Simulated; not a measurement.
# CoSi4Ru3: a closer look at a trial structure, part 2 of 2

Aim: for this structure of CoSi4Ru3, compute bands, density of states and charges, tighten the relaxation and test it by its phonons.

DFT PBE, scalar-relativistic, plane waves, PAW.

## Step 4: Relaxing to 0.001 eV/Å, on the response runs' mesh and smearing

input.yaml

```yaml
crystal:
  lattice:
    - [2.9221605741, 0.0, 0.0]
    - [0.0, 2.9221605741, 0.0]
    - [0.0, 0.0, 11.4335369634]
  atoms:
    - { symbol: Co, position: [0.0, 0.0, 0.0] }
    - { symbol: Si, position: [0.5, 0.5, 0.1137871198] }
    - { symbol: Si, position: [0.5, 0.5, 0.3715841326] }
    - { symbol: Si, position: [0.5, 0.5, 0.6284158674] }
    - { symbol: Si, position: [0.5, 0.5, 0.8862128802] }
    - { symbol: Ru, position: [0.0, 0.0, 0.2422402519] }
    - { symbol: Ru, position: [0.0, 0.0, 0.5] }
    - { symbol: Ru, position: [0.0, 0.0, 0.7577597481] }
basis:
  ecutwfc: 420
kpoints:
  mp_grid: { grid: [12, 12, 4] }
hamiltonian:
  xc: pbe
scf:
  occupations: { method: fermi_dirac, width: 0.15 }
output:
  forces: true
  stress: true
  eigenvalues: true
  write_density: true
  write_potential: true
  elf: true
  volumetric_format: npy
relax:
  adjacent_minimum: "off"
  f_tol: 0.001
  max_steps: 60
  cell: { stress_tol: 0.01 }
```

Command:

```console
> dft run input.yaml --threads 1 --pin off --max-ram 2560MiB --backend cpu --events-out ev --progress --plain --runs-dir out
```

Log (excerpt; [...] marks lines left out):

```text
Warning: RAYON_NUM_THREADS=1 ignored (pool sized by the plan → 1); use --threads N
band count auto-derived: 50 (N_el = 81.0; filled up to band 41; 49 by the electrons, moments and atoms)
[...]
Pseudopotentials: kind: paw
Pseudopotential: Co, paw, valence charge 17, recommended cutoff 420 eV (normal), Co.paw
Pseudopotential: Si, paw, valence charge 4, recommended cutoff 420 eV (normal), Si.paw
Pseudopotential: Ru, paw, valence charge 16, recommended cutoff 420 eV (normal), Ru.paw
Functional definition: PBE
[...]
Crystal: 8 atoms, lattice volume = 97.631 Å³
Basis set: ecut = 420 eV, 1867 PW (Γ), exchange–correlation on 40×40×160 points (8 copies of the dense FFT grid, shifted against one another)
Bands: 50, of which v1, the nominal top of the filled ones, is band 41 counted from 1 (40 counted from 0)
Symmetry: 16 space group operations
[...]
--- Band table (eV; the first three rows and the last of 84) ---
[...]
--- Relaxed structure (5 steps of the walk, 5 accepted, 1 SCFs on fresh bases) ---
  F+E_penalty+E_count = -25310.01304199 eV   max|allowed force component| = 5.507e-4 eV/Å   (the final SCF, on the basis selected at the relaxed cell)
  cell:  # Å, volume = 97.7353 Å³
    - [2.9225052058826786, 3.0436067250482726e-35, 0.0]
    - [3.0436067250482726e-35, 2.9225052058826786, 0.0]
    - [0.0, 0.0, 11.443030302839839]
  atoms:
    - { symbol: Co, position: [3.79500490286129e-35, 5.1731781906716336e-36, -2.9633277959943463e-21] }
    - { symbol: Si, position: [0.5, 0.5, 0.11374388196408518] }
    - { symbol: Si, position: [0.5, 0.5, 0.37143861772361547] }
    - { symbol: Si, position: [0.5, 0.5, 0.6285613822763845] }
    - { symbol: Si, position: [0.5, 0.5, 0.886256118035915] }
    - { symbol: Ru, position: [5.0605428956958904e-36, 1.341164548032599e-35, 0.24248815227443798] }
    - { symbol: Ru, position: [-1.762501005024004e-34, 2.165011276998035e-35, 0.5] }
    - { symbol: Ru, position: [1.3363373211050673e-35, 5.1731781906716336e-36, 0.7575118477255621] }
```

Run time: 2.2 min. Hardware: 1 thread of Arm Neoverse V2, shared host; peak memory 0.58 GiB.

The steps of the relaxation:

| step | E - E(step 1) (eV/cell) | largest force component (eV/Å) | pressure (GPa) | volume (Å³) |
| --- | --- | --- | --- | --- |
| 1 | 0.0000 | 0.0474 | 0.27 | 97.63 |
| 2 | -0.0003 | 0.0190 | -0.01 | 97.74 |
| 3 | -0.0003 | 0.0041 | -0.01 | 97.74 |
| 4 | -0.0003 | 0.0019 | 0.00 | 97.74 |
| 5 | -0.0003 | 0.0005 | 0.00 | 97.74 |
| 6 | -0.0003 | 0.0006 | 0.00 | 97.74 |

Step 1 is the start. Step 6 repeats the geometry before it on a plane-wave basis chosen anew for that cell, so its energy need not be comparable with the rows above.

|  | before | after | change |
| --- | --- | --- | --- |
| a (Å) | 2.922 | 2.923 | 0.0 % |
| b (Å) | 2.922 | 2.923 | 0.0 % |
| c (Å) | 11.434 | 11.443 | +0.1 % |
| volume (Å³/atom) | 12.20 | 12.22 | +0.1 % |
| shortest distance (Å) | 2.442 | 2.442 | 0.0 % |
| space group (0.01 Å) | P4/mmm | P4/mmm | same |

Forces and stress were held to the start's 16 operations: a distortion of lower symmetry was not tested.

Density in a lattice plane of the grid's cell (edges 2.92 and 11.44 Å, at 0.000 of the third edge), which holds Co and Ru.

Values in e/Å³, 12 rows by 6 columns:
```
 0.56  0.39  0.27  0.24  0.27  0.39
 1.38  0.78  0.33  0.26  0.33  0.78
 9.96  6.16  0.69  0.31  0.69  6.16
 0.60  0.45  0.29  0.25  0.29  0.45
 0.87  0.57  0.31  0.26  0.31  0.57
10.09  6.37  0.71  0.31  0.71  6.37
 0.87  0.57  0.31  0.26  0.31  0.57
 0.60  0.45  0.29  0.25  0.29  0.45
 9.96  6.16  0.69  0.31  0.69  6.16
 1.38  0.78  0.33  0.26  0.33  0.78
 0.56  0.39  0.27  0.24  0.27  0.39
57.03  9.34  0.47  0.24  0.47  9.34
```
Columns run along the first of these edges and rows up along the second, over one cell in 6 and 12 even steps from the bottom left corner. Atoms in the plane (fractional): Co at (0.00, 1.00), Ru at (0.00, 0.24), Ru at (1.00, 0.50), Ru at (0.00, 0.76).

ELF in the same plane.

Ten even steps from '0' (0.13) to '9' (0.98):
```
310201
112221
111211
550205
151215
431213
112221
011211
541214
051215
541214
011211
112221
431213
151215
550205
111211
112221
310201
950105
```
Columns run along the first of these edges and rows up along the second, over one cell in 6 and 20 even steps from the bottom left corner. Atoms in the plane (fractional): Co at (0.00, 1.00), Ru at (0.00, 0.24), Ru at (1.00, 0.50), Ru at (0.00, 0.76).

Both are smooth fields of the valence electrons: close to the nuclei they are not physical.

The highest ELF values outside the cores: 0.65 on the Si–Ru line, 0.9 Å from Si; 0.64 on the Si–Co line, 0.9 Å from Si.

## Step 5: Changing settings: dispersion d3bj, lower_state_search off

input.yaml

```yaml
crystal:
  lattice:
    - [2.9225052059, 0.0, 0.0]
    - [0.0, 2.9225052059, 0.0]
    - [0.0, 0.0, 11.4430303028]
  atoms:
    - { symbol: Co, position: [0.0, 0.0, 0.0] }
    - { symbol: Si, position: [0.5, 0.5, 0.113743882] }
    - { symbol: Si, position: [0.5, 0.5, 0.3714386177] }
    - { symbol: Si, position: [0.5, 0.5, 0.6285613823] }
    - { symbol: Si, position: [0.5, 0.5, 0.886256118] }
    - { symbol: Ru, position: [0.0, 0.0, 0.2424881523] }
    - { symbol: Ru, position: [0.0, 0.0, 0.5] }
    - { symbol: Ru, position: [0.0, 0.0, 0.7575118477] }
basis:
  ecutwfc: 420
kpoints:
  mp_grid: { grid: [12, 12, 4] }
hamiltonian:
  xc: pbe
  dispersion: d3bj
scf:
  occupations: { method: fermi_dirac, width: 0.15 }
  lower_state_search: "off"
output:
  forces: true
  eigenvalues: true
  stress: true
```

Command:

```console
> dft run input.yaml --threads 1 --pin off --max-ram 2560MiB --backend cpu --events-out ev --progress --plain --runs-dir out
```

Log (excerpt; [...] marks lines left out):

```text
Warning: RAYON_NUM_THREADS=1 ignored (pool sized by the plan → 1); use --threads N
band count auto-derived: 50 (N_el = 81.0; filled up to band 41; 49 by the electrons, moments and atoms)
[...]
[... 5 set-up lines as earlier in the session ...]
[...]
Crystal: 8 atoms, lattice volume = 97.735 Å³
Basis set: ecut = 420 eV, 1867 PW (Γ), exchange–correlation on 40×40×160 points (8 copies of the dense FFT grid, shifted against one another)
Bands: 50, of which v1, the nominal top of the filled ones, is band 41 counted from 1 (40 counted from 0)
[... 1 set-up line as earlier in the session ...]
[...]
SCF converged after 9 iterations
Free energy (F): -25314.444037 eV
[...]
E sigma→0 (E₀):  -25314.341913 eV
Entropy (-TS):   -0.204248 eV (-25.531 meV/atom)
Fermi energy:    18.722328 eV
[...]
--- Forces (eV/Å), atoms counted from 1 ---
  atom   1  Co    -0.00000000     0.00000000     0.00000000
  atom   2  Si    -0.00000000     0.00000000    -0.00078000
  atom   3  Si     0.00000000     0.00000000     0.00311355
  atom   4  Si     0.00000000     0.00000000    -0.00311355
  atom   5  Si    -0.00000000     0.00000000     0.00078000
  atom   6  Ru     0.00000000     0.00000000    -0.00003934
  atom   7  Ru    -0.00000000    -0.00000000     0.00000000
  atom   8  Ru     0.00000000     0.00000000     0.00003934
[...]
--- Stress (GPa, compression-positive) ---
       -7.584483       0.000000       0.000000
        0.000000      -7.584483       0.000000
        0.000000       0.000000      -7.589248
  P = ⅓ Tr σ = -7.5861 GPa (-75.861 kbar)
--- Band table (eV; the first three rows and the last of 84) ---
[...]
```

Run time: 19 s. Hardware: 1 thread of Arm Neoverse V2, shared host; peak memory 0.55 GiB.

| run | ending | energy change | pressure (GPa) | gap (eV) | force (eV/Å) | cycles | time |
| --- | --- | --- | --- | --- | --- | --- | --- |
| step 4 | converged | 0 | 0.0 | 0.00 | 0.00 | 44 | 2.2 min |
| variant | converged | -553.9 meV/atom (offset of the dispersion model) | -7.6 | 0.00 | 0.00 | 9 | 19 s |

Changing the dispersion term and search for lower states moves the energy by -553.9 meV/atom, and the pressure goes from 0.0 to -7.6 GPa.

## Step 6: Zone-centre modes

input.yaml

```yaml
crystal:
  lattice:
    - [2.9225052059, 0.0, 0.0]
    - [0.0, 2.9225052059, 0.0]
    - [0.0, 0.0, 11.4430303028]
  atoms:
    - { symbol: Co, position: [0.0, 0.0, 0.0] }
    - { symbol: Si, position: [0.5, 0.5, 0.113743882] }
    - { symbol: Si, position: [0.5, 0.5, 0.3714386177] }
    - { symbol: Si, position: [0.5, 0.5, 0.6285613823] }
    - { symbol: Si, position: [0.5, 0.5, 0.886256118] }
    - { symbol: Ru, position: [0.0, 0.0, 0.2424881523] }
    - { symbol: Ru, position: [0.0, 0.0, 0.5] }
    - { symbol: Ru, position: [0.0, 0.0, 0.7575118477] }
basis:
  ecutwfc: 420
kpoints:
  mp_grid: { grid: [12, 12, 4] }
hamiltonian:
  xc: pbe
scf:
  occupations: { method: fermi_dirac, width: 0.15 }
output:
  eigenvalues: true
phonons:
  method: dfpt
  eigenvectors: true
```

Command:

```console
> dft run input.yaml --threads 1 --pin off --max-ram 2560MiB --backend cpu --events-out ev --progress --plain --runs-dir out
```

Log:

```text
Warning: RAYON_NUM_THREADS=1 ignored (pool sized by the plan → 1); use --threads N
band count auto-derived: 50 (N_el = 81.0; filled up to band 41; 49 by the electrons, moments and atoms)
zone centre: on kpoints.mp_grid the ground state, and the responses unless they are solved on pairs of k-points, stand on 147 of the mesh's 576 k-points, reduced under 4 symmetry operations, with k and −k counted as one. Each operation leaves every solved displacement unchanged or reverses it
[... 10 set-up lines as earlier in the session ...]
Crystal: 8 atoms, lattice volume = 97.735 Å³
Basis set: ecut = 420 eV, 1867 PW (Γ), exchange–correlation on 40×40×160 points (8 copies of the dense FFT grid, shifted against one another)
Bands: 50, of which v1, the nominal top of the filled ones, is band 41 counted from 1 (40 counted from 0)
[... 1 set-up line as earlier in the session ...]
k-points: 147 of 576 (irreducible under 4 space group operations, time reversal used)
[... 10 set-up lines as earlier in the session ...]
SCF iter   1: F=—  HF=-25310.023893 eV  |F-HF|=—  |Δ(HF+E_count)|=         —  Δρ=7.50e-3  dr2=4.69e-2  ethr=1.77e-3  ⟨swp⟩=7.8  Hψ=29233  notcnv=0
preconditioner: auto → Kerker (q_TF=auto, 2.644 Å⁻¹)  [metal: Δε(μ)=0.033 eV  Ē_g=7.006 eV  σ=0.150 eV  W_gap=0.05  n_scr=28 (ndim 8)  ℏωp=26.3 eV  f_vac=0.000  D(μ)=2.75/eV (n_scr^D=20)]
SCF iter   2: F=—  HF=-25310.015405 eV  |F-HF|=—  |Δ(HF+E_count)|=   8.49e-3  Δρ=3.54e-3  dr2=1.31e-2  ethr=5.79e-5  ⟨swp⟩=1.1  Hψ=8599  notcnv=0
SCF iter   3: F=—  HF=-25310.013202 eV  |F-HF|=—  |Δ(HF+E_count)|=   2.20e-3  Δρ=7.68e-4  dr2=1.15e-3  ethr=1.62e-5  ⟨swp⟩=2.3  Hψ=10759  notcnv=0
SCF iter   4: F=—  HF=-25310.013095 eV  |F-HF|=—  |Δ(HF+E_count)|=   1.07e-4  Δρ=2.42e-4  dr2=2.99e-4  ethr=1.42e-6  ⟨swp⟩=1.3  Hψ=7777  notcnv=0
SCF iter   5: F=—  HF=-25310.013047 eV  |F-HF|=—  |Δ(HF+E_count)|=   4.82e-5  Δρ=2.06e-4  dr2=6.69e-5  ethr=3.69e-7  ⟨swp⟩=2.3  Hψ=11053  notcnv=0
SCF iter   6: F=—  HF=-25310.013045 eV  |F-HF|=—  |Δ(HF+E_count)|=   1.71e-6  Δρ=5.66e-5  dr2=6.29e-6  ethr=8.25e-8  ⟨swp⟩=1.5  Hψ=8607  notcnv=0
SCF iter   7: F=—  HF=-25310.013042 eV  |F-HF|=—  |Δ(HF+E_count)|=   3.00e-6  Δρ=2.24e-5  dr2=2.07e-6  ethr=7.77e-9  ⟨swp⟩=1.5  Hψ=7593  notcnv=0
SCF iter   8: F=—  HF=-25310.013042 eV  |F-HF|=—  |Δ(HF+E_count)|=   9.73e-8  Δρ=1.35e-5  dr2=4.29e-7  ethr=2.55e-9  ⟨swp⟩=1.1  Hψ=7362  notcnv=0
SCF iter   9: F=—  HF=-25310.013042 eV  |F-HF|=—  |Δ(HF+E_count)|=   1.84e-8  Δρ=2.47e-6  dr2=1.37e-8  ethr=5.30e-10  ⟨swp⟩=1.1  Hψ=7433  notcnv=0
SCF iter  10: F=—  HF=-25310.013042 eV  |F-HF|=—  |Δ(HF+E_count)|=   1.21e-9  Δρ=1.13e-6  dr2=2.23e-9  ethr=1.70e-11  ⟨swp⟩=2.0  Hψ=11392  notcnv=0
SCF iter  11: F=—  HF=-25310.013042 eV  |F-HF|=—  |Δ(HF+E_count)|=  6.55e-11  Δρ=1.69e-7  dr2=2.98e-11  ethr=2.76e-12  ⟨swp⟩=1.2  Hψ=7383  notcnv=0
SCF iter  12: F=-25310.013042 eV  HF=-25310.013042 eV  |F-HF|=0.00e0  |Δ(HF+E_count)|=    0.00e0  Δρ=2.70e-8  dr2=6.95e-13  ethr=1.00e-12  ⟨swp⟩=5.4  Hψ=29898  notcnv=0
SCF 1 converged in 12 iterations: F = -25310.013042 eV  dr2 = 6.95e-13
DFPT response loops at Γ: preconditioner auto → Kerker (q_TF=auto, 2.644 Å⁻¹) (partly filled bands, converged f_vac=0.000); β = 1.00, the filter's whole step (`scf.mixing.beta` (0.50) is not read by the response loops under this deck's `scf.mixing.preconditioner`; to damp them name `kerker` or `kerker_dos`, under which they read `scf.mixing.beta`, and type it under 1.00, their step now; both keys bind the ground state too); Broyden in place of MSR1
the response loops of the zone centre start from zero, take more passes and end by a threshold: the memory limit or budget leaves too little room for the subspace of the ground state's own states beside the solves, or none could be made (phonons.method)
SCF converged after 12 iterations
Free energy (F): -25310.013042 eV
Harris-Foulkes:  -25310.013042 eV  (|F-HF|=0.00e0)
Internal energy: -25309.808793 eV  (E = F + TS)
E sigma→0 (E₀):  -25309.910918 eV
Entropy (-TS):   -0.204249 eV (-25.531 meV/atom)
Fermi energy:    18.722332 eV
--- Per-component energies (eV) ---
  E_band       = -449.994092
  E_kinetic    = 2188.779264
  E_local      = -8670.538915  (includes V_loc(G=0)·N_el)
  E_nonlocal   = 1586.162419
  E_hartree    = 3371.140375
  E_xc         = -962.865398
  E_vxc        = -1125.663044  (∫ρ·V_xc dr)
  E_paw        = -13952.549834  (= ΣΔE_a)
  E_vpaw       = -1171.013935  (= ΣTr[D̂ρ^β])
  E_aug_tail   = -0.000627  (compensation charges beyond the density's cutoff)
  E_ewald      = -8869.936077
  E_smearing   = -0.204249  (= −TS)
  E_closure    = 0.000000  (closes the sum)
  Σ components = -25310.013042   (vs F -25310.013042, Δ=0.00e0)
--- Band table (eV; the first three rows and the last of 147) ---
  k-point 0: bands = ["-76.2700", "-54.1975", "-54.1829", "-54.1795", "-39.5981", "-39.5771", "-39.5771", "-24.3684", "-24.2737", "-24.1887", "-24.1260", "-24.1260", "-24.1103", "-24.1103", "-24.1064", "-24.1064", "5.3503", "6.4985", "6.7806", "9.3333", "10.4614", "13.2327", "13.3757", "13.7596", "14.1029", "14.3970", "14.4367", "15.5538", "15.5538", "15.6995", "16.3190", "16.3190", "16.5504", "16.5504", "17.3962", "17.7691", "17.7691", "17.8964", "18.0037", "18.1183", "18.9654", "19.6197", "19.6544", "21.0840", "21.0840", "22.0480", "23.3661", "23.3661", "23.5115", "23.5115"]
  k-point 1: bands = ["-76.2700", "-54.1975", "-54.1829", "-54.1795", "-39.5981", "-39.5771", "-39.5771", "-24.3686", "-24.2734", "-24.1889", "-24.1260", "-24.1260", "-24.1103", "-24.1103", "-24.1064", "-24.1064", "5.4102", "6.1329", "7.2832", "8.8131", "11.0243", "12.7222", "13.5771", "13.7703", "14.0709", "14.4221", "14.4735", "15.5972", "15.5972", "15.6952", "16.0866", "16.0866", "16.8525", "16.8525", "17.3964", "17.6244", "17.6244", "17.8912", "18.0129", "18.1140", "19.0114", "19.5533", "19.8847", "21.2824", "21.2824", "21.7781", "22.6002", "22.6002", "24.3659", "24.3659"]
  k-point 2: bands = ["-76.2700", "-54.1975", "-54.1829", "-54.1795", "-39.5981", "-39.5771", "-39.5771", "-24.3687", "-24.2732", "-24.1890", "-24.1260", "-24.1260", "-24.1103", "-24.1103", "-24.1064", "-24.1064", "5.5044", "5.8997", "7.9084", "8.1291", "11.8802", "11.9376", "13.6403", "13.7826", "14.0405", "14.4440", "14.5044", "15.6668", "15.6668", "15.6908", "15.9247", "15.9247", "17.2106", "17.2106", "17.3285", "17.3285", "17.3966", "17.8866", "18.0222", "18.1091", "19.0804", "19.4709", "20.1811", "21.4402", "21.6602", "21.6602", "22.0289", "22.0289", "24.5265", "25.2341"]
  k-point 146: bands = ["-76.2658", "-54.1547", "-54.1404", "-54.1373", "-39.6065", "-39.6065", "-39.5920", "-24.3606", "-24.3606", "-24.3426", "-24.3426", "-24.3363", "-24.3363", "-24.3017", "-24.2135", "-24.1368", "9.5778", "9.7899", "11.1400", "11.6723", "11.8807", "11.8807", "12.4720", "12.4720", "13.3008", "13.3008", "14.1410", "14.1410", "14.6950", "14.9822", "16.5218", "16.9114", "16.9114", "17.0284", "17.4966", "17.4966", "17.8690", "17.9152", "18.1221", "19.4088", "19.4508", "19.4797", "19.9444", "20.0424", "20.0424", "20.3725", "20.3725", "20.5126", "21.1180", "22.0674"]
--- Phonons (Γ-DFPT): 10 representative perturbations + reference, on 147 of 576 k-points (Σ response iterations 89) ---
  k mesh reduced under 4 symmetry operations, with k and −k counted as one. Each operation leaves every solved displacement unchanged or reverses it
  ASR residual: 1.063e-3 → 0.000e0 eV/Å²; symmetrization residual: 2.242e-5 eV/Å²
  ASR residual per site (eV/Å²): 1.06e-3 2.60e-5 2.84e-5 2.84e-5 2.60e-5 8.82e-4 8.56e-4 8.82e-4
  Γ frequencies (cm⁻¹): 0.00 0.00 0.00 78.27 78.27 87.54 87.54 115.11 115.11 175.39 201.03 222.76 230.73 230.73 249.97 249.97 257.87 257.87 266.73 273.29 273.29 368.56 390.42 457.76
  non-analytic LO–TO correction: not included (Born effective charges unavailable; polar crystals: no LO–TO splitting at Γ)
```

It took 35 min on 1 thread of Arm Neoverse V2, shared host; peak memory 1.9 GiB.

The optical modes at Γ, the three translations left out (i: imaginary):

| cm⁻¹ | modes |
| --- | --- |
| 78 | 2 |
| 88 | 2 |
| 115 | 2 |
| 175 | 1 |
| 201 | 1 |
| 223 | 1 |
| 231 | 2 |
| 250 | 2 |
| 258 | 2 |
| 267 | 1 |
| 273 | 2 |
| 369 | 1 |
| 390 | 1 |
| 458 | 1 |

Displacements in the lowest optical mode (78 cm⁻¹), eigenvector over the root of the mass, scaled so that the longest move is 1. It is one member of a degenerate level, so its direction within the level is arbitrary.

| atom | x | y | z |
| --- | --- | --- | --- |
| Co1 | 0.00 | 0.00 | 0.00 |
| Si2 | -0.02 | 0.45 | 0.00 |
| Si3 | -0.02 | 0.40 | 0.00 |
| Si4 | 0.02 | -0.40 | 0.00 |
| Si5 | 0.02 | -0.45 | 0.00 |
| Ru6 | -0.05 | 1.00 | 0.00 |
| Ru7 | 0.00 | 0.00 | 0.00 |
| Ru8 | 0.05 | -1.00 | 0.00 |

Displacements in the highest mode (458 cm⁻¹), eigenvector over the root of the mass, scaled so that the longest move is 1.

| atom | x | y | z |
| --- | --- | --- | --- |
| Co1 | 0.00 | 0.00 | 0.00 |
| Si2 | 0.00 | 0.00 | -0.69 |
| Si3 | 0.00 | 0.00 | 1.00 |
| Si4 | 0.00 | 0.00 | -1.00 |
| Si5 | 0.00 | 0.00 | 0.69 |
| Ru6 | 0.00 | 0.00 | -0.02 |
| Ru7 | 0.00 | 0.00 | 0.00 |
| Ru8 | 0.00 | 0.00 | 0.02 |

## Step 7: Results

What follows sums up all 2 parts.

| quantity | value |
| --- | --- |
| gap | none (metal) |
| states at the Fermi level | 2.07 per eV per cell |
| Bader charges | Co -0.34, Si +0.52 to +0.69, Ru -0.71 to -0.70 e |
| optical modes at Γ | 78 to 458 cm⁻¹ |

**Reading.** There is no gap at this level. Of the projected weight within 0.25 eV of the Fermi level, the largest part is Co 3d (41 %) and Ru 4d (24 %). Bader charges reach 0.7 e, so charge transfer in this metal is moderate. All optical modes at Γ are real, so no distortion that keeps the cell lowers the energy to second order; that says nothing of other wave vectors. Spin polarisation is off in the runs that give these values; a magnetic solution could lie lower. In a metal such response values depend on mesh and smearing, which were not converged here.
